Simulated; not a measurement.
**CH₅NSSi: one molecule under many settings**

Aim: run CH₅NSSi under a spread of inputs, and see what each costs and gives.

Program: an electronic-structure code, Gaussian basis. Level of theory: the settings change from run to run. These are calculated values, not measurements.

## (1) The molecule

An earlier PBE0-D4 in a triple-zeta def2 set relaxation fixed the geometry.

SMILES `NC1[SiH2]S1`, 9 atoms, charge 0, spin multiplicity 1.

Atoms are counted from 1 here; the program's logs count them from 0.

Bond lengths: N1–C2 1.399 Å, N1–H5 1.010 Å, N1–H6 1.011 Å, C2–Si3 1.841 Å, C2–S4 1.974 Å, C2–H7 1.086 Å, Si3–S4 2.079 Å, Si3–H8 1.481 Å, Si3–H9 1.483 Å. Angles: C2–N1–H5 113.9°, C2–N1–H6 113.6°, H5–N1–H6 109.5°, N1–C2–Si3 124.6°, N1–C2–S4 119.9°, N1–C2–H7 112.8°, Si3–C2–S4 65.9°, Si3–C2–H7 117.4°, S4–C2–H7 106.3°, C2–Si3–S4 60.1°, C2–Si3–H8 120.3°, C2–Si3–H9 116.6°, S4–Si3–H8 120.2°, S4–Si3–H9 118.8°, H8–Si3–H9 111.9°, C2–S4–Si3 54.0°.

## (2) r2SCANh/cc-pVDZ

Options: atoms shaken by 0.03 Å.

in.yaml

```yaml
crystal:
  periodic: [false, false, false]
  atoms:
    - {symbol: N, position_ang: [0.130469, 1.444722, 0.409264]}
    - {symbol: C, position_ang: [0.312273, 0.311869, -0.440000]}
    - {symbol: Si, position_ang: [0.010061, -1.340468, 0.147133]}
    - {symbol: S, position_ang: [-1.308195, -0.523233, -1.231439]}
    - {symbol: H, position_ang: [-0.440667, 1.334544, 1.257510]}
    - {symbol: H, position_ang: [-0.133774, 2.322181, -0.107855]}
    - {symbol: H, position_ang: [0.964952, 0.488533, -1.216074]}
    - {symbol: H, position_ang: [0.916620, -2.466029, -0.308096]}
    - {symbol: H, position_ang: [-0.366052, -1.555535, 1.571045]}
basis:
  gaussian: {orbitals: cc-pVDZ}
hamiltonian: {xc: {name: r2SCANh}}
```

The run is started by

```
$ dft run in.yaml --threads 2 --pin off --events-out ev --progress --plain --max-ram 4352MiB
```

Output:

```text
Functional definition: r2SCANh
  name "r2SCANh"
  cite "Bursch, Neugebauer, Ehlert & Grimme, J. Chem. Phys. 156, 134105 (2022) doi:10.1063/5.0086040"
  cite "Furness, Kaplan, Ning, Perdew & Sun, J. Phys. Chem. Lett. 11, 8208 (2020) doi:10.1021/acs.jpclett.0c02405"
  cite "Furness, Kaplan, Ning, Perdew & Sun, J. Phys. Chem. Lett. 11, 9248 (2020) doi:10.1021/acs.jpclett.0c03077"
  parent r2scan
  parameter a = 0.1
  parameter k0 = 0.174
  parameter k1 = 0.065
  parameter a1 = 4.9479
  exchange = (1 - a)*r2scan_x(k0 = k0, k1 = k1, a1 = a1) + a*exact_x
  correlation = r2scan_c
858 factors; integrals over basis functions are off by at most 1.3e-3 eV
mean field evaluation 1: about -21312.4733 eV, gradient 4.8e1 eV
mean field evaluation 2: about -21303.7597 eV, gradient 7.4e1 eV
mean field evaluation 4: about -21317.7266 eV, gradient 4.6e0 eV
mean field evaluation 8: about -21317.8829 eV, gradient 1.7e-1 eV
mean field evaluation 16: about -21317.8830 eV, gradient 4.6e-5 eV
mean field -21317.88299060 eV, -783.4177501245 hartree, gradient 4.6e-5 eV, S^2 0.000000; 0 other end points of the search recorded, 0 dependent functions left out
reference -21317.88299914 eV, -783.4177504383 hartree; 24, 24 occupied and 65, 65 virtual orbitals, 858 factors
Total energy: -21317.88299914 eV, -783.4177504383 hartree
```

It took 3 s on 2 threads of Intel Xeon 6975P-C, shared host.

## (3) wB97/def2-TZVPD

Options: charge +1, multiplicity 2, coordinates scaled by 1.12.

in.yaml

```yaml
crystal:
  periodic: [false, false, false]
  atoms:
    - {symbol: N, position_ang: [0.172511, 1.643461, 0.444443]}
    - {symbol: C, position_ang: [0.332319, 0.380887, -0.470518]}
    - {symbol: Si, position_ang: [0.023303, -1.561699, 0.149682]}
    - {symbol: S, position_ang: [-1.456774, -0.573427, -1.351347]}
    - {symbol: H, position_ang: [-0.497262, 1.477409, 1.340451]}
    - {symbol: H, position_ang: [-0.167017, 2.568258, -0.114264]}
    - {symbol: H, position_ang: [1.110980, 0.558453, -1.387461]}
    - {symbol: H, position_ang: [1.038468, -2.772815, -0.355385]}
    - {symbol: H, position_ang: [-0.457408, -1.772271, 1.725359]}
basis:
  gaussian: {orbitals: def2-TZVPD}
total_charge: 1
magnetization: {spin_polarized: true, initial_magnetization: 1}
hamiltonian: {xc: {name: wB97}}
output: {forces: true}
```

Launched as before.

Output (excerpt; [...] marks lines left out):

```text
Functional definition: wB97
  name "wB97"
  cite "Chai & Head-Gordon, J. Chem. Phys. 128, 084106 (2008) doi:10.1063/1.2834918"
  cite "Becke, J. Chem. Phys. 107, 8554 (1997) doi:10.1063/1.475007"
[...]
  # The coefficients of nought are those of the uniform gas.
[...]
      + integral(e_c_pw_opposite_spin*poly(b97_u_opposite, 1, cos1, cos2, cos3, cos4))
1176 factors; their error is unknown
542 factors; integrals over basis functions are off by at most 3.9e-5 eV
[...]
mean field -21310.59863901 eV, -783.1500551411 hartree, gradient 2.4e-5 eV, S^2 0.759600; 4 other end points of the search recorded, 0 dependent functions left out
[...]
reference -21310.59862641 eV, -783.1500546781 hartree; 24, 23 occupied and 184, 185 virtual orbitals, 1176 factors
Total energy: -21310.59862641 eV, -783.1500546781 hartree
Atom 0 at     0.172511     1.643461     0.444443 Å, force    -2.816716    -1.810889    -1.991445 eV/Å
Atom 1 at     0.332319     0.380887    -0.470518 Å, force     0.972865     1.353619     1.569602 eV/Å
Atom 2 at     0.023303    -1.561699     0.149682 Å, force     0.697684     1.268003     0.296556 eV/Å
Atom 3 at    -1.456774    -0.573427    -1.351347 Å, force     1.552579    -0.233805     1.343342 eV/Å
Atom 4 at    -0.497262     1.477409     1.340451 Å, force     2.084119     0.430899    -3.034064 eV/Å
Atom 5 at    -0.167017     2.568258    -0.114264 Å, force     1.113444    -3.076688     1.697628 eV/Å
Atom 6 at     1.110980     0.558453    -1.387461 Å, force    -2.352756    -0.356842     2.233971 eV/Å
Atom 7 at     1.038468    -2.772815    -0.355385 Å, force    -1.663330     1.983368     0.419081 eV/Å
Atom 8 at    -0.457408    -1.772271     1.725359 Å, force     0.412111     0.442335    -2.534671 eV/Å
Dipole moment:     0.071209    -0.074304     0.121783 e Å
```

It took 47 s on 2 threads of Intel Xeon 6975P-C, shared host; peak memory 0.91 GiB.

Largest force 3.896 eV/Å, ⟨S²⟩ 0.760.

## (4) HF/def2-TZVPP

This run has atoms shaken by 0.15 Å, a grid of angular degree 23, a point charge of 1.00 e beside it.

in.yaml

```yaml
crystal:
  periodic: [false, false, false]
  atoms:
    - {symbol: N, position_ang: [0.099972, 1.307773, 0.510103]}
    - {symbol: C, position_ang: [0.367608, 0.203122, -0.424256]}
    - {symbol: Si, position_ang: [0.230887, -1.521884, 0.081197]}
    - {symbol: S, position_ang: [-1.533862, -0.347820, -1.273275]}
    - {symbol: H, position_ang: [-0.519080, 1.418073, 1.146162]}
    - {symbol: H, position_ang: [0.172472, 2.348577, -0.133784]}
    - {symbol: H, position_ang: [1.091265, 0.385037, -1.335808]}
    - {symbol: H, position_ang: [0.752557, -2.638549, -0.487082]}
    - {symbol: H, position_ang: [-0.652402, -1.703327, 1.469512]}
basis:
  gaussian: {orbitals: def2-TZVPP, final_grid: {core_spheres: 8, valence_spheres: 7, degree: 23}, point_charges: [{charge: 1.00, position_ang: [4.337, -0.377, -0.796]}]}
hamiltonian: {xc: {name: HF}}
output: {forces: true}
```

Launched as before.

Output (excerpt; [...] marks lines left out):

```text
Functional definition: HF
  name "HF"
  cite "Fock, Z. Phys. 61, 126 (1930) doi:10.1007/BF01340294"
  parent pbe
[...]
1404 factors; their error is unknown
[...]
mean field -21268.18620302 eV, -781.5914268666 hartree, gradient 2.0e-5 eV, S^2 0.000000; 0 other end points of the search recorded, 0 dependent functions left out
[...]
reference -21268.18620302 eV, -781.5914268666 hartree; 24, 24 occupied and 192, 192 virtual orbitals, 1404 factors
Total energy: -21268.18620302 eV, -781.5914268666 hartree
Atom 0 at     0.099972     1.307773     0.510103 Å, force     8.672052     4.022004   -10.092546 eV/Å
Atom 1 at     0.367608     0.203122    -0.424256 Å, force    -1.542588     1.782035    -0.805842 eV/Å
Atom 2 at     0.230887    -1.521884     0.081197 Å, force    -6.462664     2.442113     2.483573 eV/Å
Atom 3 at    -1.533862    -0.347820    -1.273275 Å, force     3.822740    -1.359753     1.522425 eV/Å
Atom 4 at    -0.519080     1.418073     1.146162 Å, force    -5.423951    -0.509867     4.455118 eV/Å
Atom 5 at     0.172472     2.348577    -0.133784 Å, force    -0.638793    -4.898895     3.247160 eV/Å
Atom 6 at     1.091265     0.385037    -1.335808 Å, force    -1.886536     0.381705     2.384677 eV/Å
Atom 7 at     0.752557    -2.638549    -0.487082 Å, force     1.476455    -1.985184    -1.192698 eV/Å
Atom 8 at    -0.652402    -1.703327     1.469512 Å, force     1.974337     0.048396    -2.013589 eV/Å
Dipole moment:     0.313771    -0.083485     0.362100 e Å
```

Run time: 4.9 s. Hardware: 2 threads of Intel Xeon 6975P-C, shared host; peak memory 0.58 GiB.

Largest force 13.901 eV/Å, dipole 2.34 D.

## (5) r2SCAN/6-31++G**

in.yaml

```yaml
crystal:
  periodic: [false, false, false]
  atoms:
    - {symbol: N, position_ang: [0.154028, 1.467376, 0.396824]}
    - {symbol: C, position_ang: [0.296713, 0.340078, -0.420105]}
    - {symbol: Si, position_ang: [0.020806, -1.394374, 0.133644]}
    - {symbol: S, position_ang: [-1.300691, -0.511988, -1.206560]}
    - {symbol: H, position_ang: [-0.443984, 1.319115, 1.196831]}
    - {symbol: H, position_ang: [-0.149122, 2.293088, -0.102021]}
    - {symbol: H, position_ang: [0.991946, 0.498619, -1.238804]}
    - {symbol: H, position_ang: [0.927204, -2.475727, -0.317308]}
    - {symbol: H, position_ang: [-0.408400, -1.582385, 1.540499]}
basis:
  gaussian: {orbitals: "6-31++G**"}
hamiltonian: {xc: {name: r2SCAN}}
```

Launched as before.

Output:

```text
Functional definition: r2SCAN
  name "r2SCAN"
  cite "Furness, Kaplan, Ning, Perdew & Sun, J. Phys. Chem. Lett. 11, 8208 (2020) doi:10.1021/acs.jpclett.0c02405"
  cite "Furness, Kaplan, Ning, Perdew & Sun, J. Phys. Chem. Lett. 11, 9248 (2020) doi:10.1021/acs.jpclett.0c03077"
  parent r2scan
  parameter k0 = 0.174
  parameter k1 = 0.065
  parameter a1 = 4.9479
  exchange = r2scan_x(k0 = k0, k1 = k1, a1 = a1)
  correlation = r2scan_c
1180 factors; their error is unknown
mean field evaluation 1: about -21306.1082 eV, gradient 7.1e1 eV
mean field evaluation 2: about -21224.2305 eV, gradient 1.5e2 eV
mean field evaluation 4: about -21317.3598 eV, gradient 1.1e1 eV
mean field evaluation 8: about -21317.6885 eV, gradient 1.9e-1 eV
mean field evaluation 16: about -21317.6297 eV, gradient 1.2e-3 eV
mean field -21317.62965931 eV, -783.4084403712 hartree, gradient 9.4e-6 eV, S^2 0.000000; 0 other end points of the search recorded, 0 dependent functions left out
reference -21317.62969477 eV, -783.4084416744 hartree; 24, 24 occupied and 90, 90 virtual orbitals, 1180 factors
Total energy: -21317.62969477 eV, -783.4084416744 hartree
```

Wall time 3.2 s (2 threads of Intel Xeon 6975P-C, shared host).

## (6) BHLYP/def2-TZVP

This run has D3(BJ) with three-body dispersion, the search for lower states set to full.

Changes to in.yaml since step 5:

```diff
@@ -13,3 +13,5 @@
 basis:
-  gaussian: {orbitals: "6-31++G**"}
-hamiltonian: {xc: {name: r2SCAN}}
+  gaussian: {orbitals: def2-TZVP}
+hamiltonian: {xc: {name: BHLYP}, dispersion: d3bjatm}
+scf: {lower_state_search: full}
+output: {forces: true}
```

Launched as before.

Output (excerpt; [...] marks lines left out):

```text
Functional definition: BHLYP
  name "BHLYP"
  cite "Becke, J. Chem. Phys. 98, 1372 (1993) doi:10.1063/1.464304"
  cite "Becke, Phys. Rev. A 38, 3098 (1988) doi:10.1103/PhysRevA.38.3098"
  cite "Lee, Yang & Parr, Phys. Rev. B 37, 785 (1988) doi:10.1103/PhysRevB.37.785"
[...]
1182 factors; their error is unknown
[...]
mean field -21321.09012360 eV, -783.5356100883 hartree, gradient 3.4e-5 eV, S^2 0.000000; 0 other end points of the search recorded, 0 dependent functions left out
[...]
reference -21321.09029102 eV, -783.5356162408 hartree; 24, 24 occupied and 142, 142 virtual orbitals, 1182 factors
Total energy: -21321.41343301 eV, -783.5474914900 hartree
Atom 0 at     0.154028     1.467376     0.396824 Å, force    -0.343212     0.196673     0.055221 eV/Å
Atom 1 at     0.296713     0.340078    -0.420105 Å, force     0.215163    -0.187920    -0.167347 eV/Å
Atom 2 at     0.020806    -1.394374     0.133644 Å, force     0.062546     0.032540     0.047097 eV/Å
Atom 3 at    -1.300691    -0.511988    -1.206560 Å, force     0.074218    -0.004059     0.091589 eV/Å
Atom 4 at    -0.443984     1.319115     1.196831 Å, force     0.218622     0.065596    -0.306845 eV/Å
Atom 5 at    -0.149122     2.293088    -0.102021 Å, force     0.097989    -0.313601     0.191720 eV/Å
Atom 6 at     0.991946     0.498619    -1.238804 Å, force    -0.230225    -0.028825     0.271849 eV/Å
Atom 7 at     0.927204    -2.475727    -0.317308 Å, force    -0.179506     0.210982     0.092252 eV/Å
Atom 8 at    -0.408400    -1.582385     1.540499 Å, force     0.084406     0.028615    -0.275536 eV/Å
Dipole moment:     0.159238     0.093211     0.237263 e Å
```

Wall time 4.4 s (2 threads of Intel Xeon 6975P-C, shared host); peak memory 0.39 GiB.

Largest force 0.399 eV/Å, dipole 1.44 D.

(Continued in part 2 of 2.)
